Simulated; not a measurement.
# ReMo5S12: the cost of one run

Program: an electronic-structure code. Level of theory: DFT PBE, scalar-relativistic, plane waves, PAW. These are calculated values, not measurements.

The COD entry's cell or inner coordinates are ideal or old and differ from later refinements, so a difference from it is no clean test against experiment.

### Step 1. Starting point

It takes space group P1 (No. 1, triclinic). The conventional cell has a = 6.342 Å, b = 6.383 Å, c = 26.790 Å, α = 90.00°, β = 90.00°, γ = 104.38°. S (site symmetry 1) has 2 Mo at 2.39 Å in its first shell of neighbours. Around Mo (site symmetry 1) lie 5 S at 2.39 Å. Around S (site symmetry 1) lie 3 Mo at 2.39 Å. Only part of the 18 independent sites is listed.

Coordinates:

```
CELL_PARAMETERS angstrom
6.34200 0.00000 0.00000
-1.58550 6.18314 0.00000
0.00000 0.00000 26.78977
ATOMIC_POSITIONS crystal
S 0.44983 0.79931 0.37328
S 0.94983 0.79931 0.37328
Mo 0.26644 0.06575 0.39862
Mo 0.76644 0.06575 0.39862
S 0.08305 0.33219 0.42397
S 0.58305 0.33219 0.42397
S 0.21627 0.86507 0.47466
S 0.71627 0.86507 0.47466
Mo 0.03288 0.13151 0.50000
Mo 0.53288 0.13151 0.50000
S 0.34949 0.39794 0.52534
S 0.84949 0.39794 0.52534
S 0.48271 0.93082 0.57603
S 0.98271 0.93082 0.57603
Mo 0.29931 0.19726 0.60138
Re 0.79931 0.19726 0.60138
S 0.11592 0.46370 0.62672
S 0.61592 0.46370 0.62672
```

Slab cut from the bulk at the bulk's listed lattice constants, lower half held.

### Step 2. Relaxing the atoms

input.yaml

```yaml
crystal:
  lattice:
    - [6.34200298, 0.0, 0.0]
    - [-1.58550075, 6.18313533, 0.0]
    - [0.0, 0.0, 26.7897656405]
  atoms:
    - { symbol: S, position: [0.449828685, 0.79931473, 0.373276875] }
    - { symbol: S, position: [0.949828685, 0.79931473, 0.373276875] }
    - { symbol: Mo, position: [0.266438245, 0.06575297, 0.3986215], spin: 1.0 }
    - { symbol: Mo, position: [0.766438245, 0.06575297, 0.3986215], spin: 1.0 }
    - { symbol: S, position: [0.083047805, 0.33219122, 0.423966125] }
    - { symbol: S, position: [0.583047805, 0.33219122, 0.423966125] }
    - { symbol: S, position: [0.216266925, 0.8650677, 0.474655375] }
    - { symbol: S, position: [0.716266925, 0.8650677, 0.474655375] }
    - { symbol: Mo, position: [0.032876485, 0.13150595, 0.5], spin: 1.0 }
    - { symbol: Mo, position: [0.532876485, 0.13150595, 0.5], spin: 1.0 }
    - { symbol: S, position: [0.34948605, 0.39794419, 0.525344625] }
    - { symbol: S, position: [0.84948605, 0.39794419, 0.525344625] }
    - { symbol: S, position: [0.48270517, 0.93082068, 0.576033875] }
    - { symbol: S, position: [0.98270517, 0.93082068, 0.576033875] }
    - { symbol: Mo, position: [0.29931473, 0.19725892, 0.6013785], spin: 1.0 }
    - { symbol: Re, position: [0.79931473, 0.19725892, 0.6013785], spin: 1.0 }
    - { symbol: S, position: [0.11592429, 0.46369716, 0.626723125] }
    - { symbol: S, position: [0.61592429, 0.46369716, 0.626723125] }
basis:
  ecutwfc: 420.0
  fft_grid_basis: typed
kpoints:
  mp_grid: { grid: [4, 4, 1] }
hamiltonian:
  xc: pbe
  pseudopotentials: { kind: paw }
scf:
  occupations: { method: gaussian, width: 0.05 }
output:
  forces: true
  eigenvalues: true
  populations: true
efield:
  axis: 3
  dipole_correction: true
  ramp_width: 0.04
magnetization:
  spin_polarized: true
relax:
  adjacent_minimum: "off"
  f_tol: 0.04
  max_steps: 40
  constraints: [{ sites: [0, 1, 2, 3, 4, 5, 6, 7] }]
```

Command:

```console
$ dft run input.yaml --threads 4 --pin off --max-ram 8847MiB --backend cpu --events-out ev --progress --plain --runs-dir out
```

**Question.** How long does this run take on 4 threads of Arm Neoverse V2, shared host, and how much memory does it need?

About 23 min, with a peak of 3.3 GiB.
